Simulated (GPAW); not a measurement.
Set up this calculation in GPAW 26.7.0, as an ASE script.

| Item | Value |
| --- | --- |
| Task | relaxation of the atoms |
| Functional | PBEsol |
| Potentials or basis | PAW data sets generated in the run's folder for this functional |
| Cutoff | 450 eV |
| Basis | pw |
| k mesh | 10 × 8 × 1 |
| Occupations | fermi-dirac, width 0.05 eV |
| Spin | no spin polarisation |
| Maxiter | 150 |
| Dipole layer | yes |
| Optimizer | BFGS |
| Fmax | 0.02 eV/Å |
| Max steps | 60 |

The structure of Ga lies in POSCAR:

```
Ga
1.0
    2.7660000000      0.0000000000      0.0000000000
    0.1174500000      3.3299300000      0.0000000000
    0.0000000000      0.0000000000     20.9431140000
Ga
4
Direct
    0.5000000000      0.2500000000      0.3581129339
    0.0000000000      0.7500000000      0.4496281690
    0.0000000000      0.2500000000      0.5503718310
    0.5000000000      0.7500000000      0.6418870661
```

The cell isn't the ideal one: the (0 1 0) slab of Ga, cut from the database cell, not relaxed.

One way to write it, as run:

run.py

```python
import numpy as np
from ase.io import read, write
from ase.optimize import BFGS
from gpaw import GPAW, PW, setup_paths

setup_paths.insert(0, '.')

atoms = read('POSCAR')
atoms.pbc = (True, True, False)

calc = GPAW(mode=PW(450),
            xc='PBEsol',
            kpts={'size': (10, 8, 1), 'gamma': True},
            occupations={'name': 'fermi-dirac', 'width': 0.05},
            nbands=16,
            convergence={'density': 1e-05, 'energy': 1e-05},
            maxiter=150,
            poissonsolver={'dipolelayer': 'xy'},
            txt='gpaw.txt')
atoms.calc = calc
opt = BFGS(atoms, trajectory='relax.traj', logfile='-')
done = opt.run(fmax=0.02, steps=60)
calc.write('gs.gpw')
write('result.traj', atoms)
print('Converged:', done)
print('Cell:', atoms.cell.cellpar().round(4))
print('Volume:', round(atoms.get_volume(), 4))
print(atoms.get_scaled_positions().round(5))

v = calc.get_electrostatic_potential().mean(axis=(0, 1))
z = np.arange(len(v)) * atoms.cell[2, 2] / len(v)
ef = calc.get_fermi_level()
np.savetxt('planar.dat', np.c_[z, v], fmt='%.4f')
below, above = np.interp([1.5, atoms.cell[2, 2] - 1.5], z, v) - ef
print(f'Work functions: bottom {below:.4f} eV, top {above:.4f} eV')
print('Dipole moment:', *calc.get_dipole_moment().round(5), 'e A')
```

Potentials or basis: PAW data sets generated in the run's folder for this functional, pw.

The run is started by

```console
$ gpaw-setup -f PBEsol Ga
$ OMP_NUM_THREADS=1 python run.py
```

It gave:

| Quantity | Value |
| --- | --- |
| Energy gained by relaxing | 2.0 meV/atom |
| Ionic steps | 5 |
| Largest force after relaxing | 0.008 eV/Å |
| Band gap on the k mesh | none (metal or under the smearing width) |
| Dipole across the slab | 0.00 e·Å |
| Work function of the upper face | 4.40 eV |
| Work function of the lower face | 4.40 eV |

Caveat: the cutoff is short for stress and forces, so pressures can be off by a GPa or more; the real-space grid changes only in steps as the cell moves.

Wall time 3.5 min on 1 thread of Arm Neoverse V1, on a shared host, peak memory 0.24 GiB.
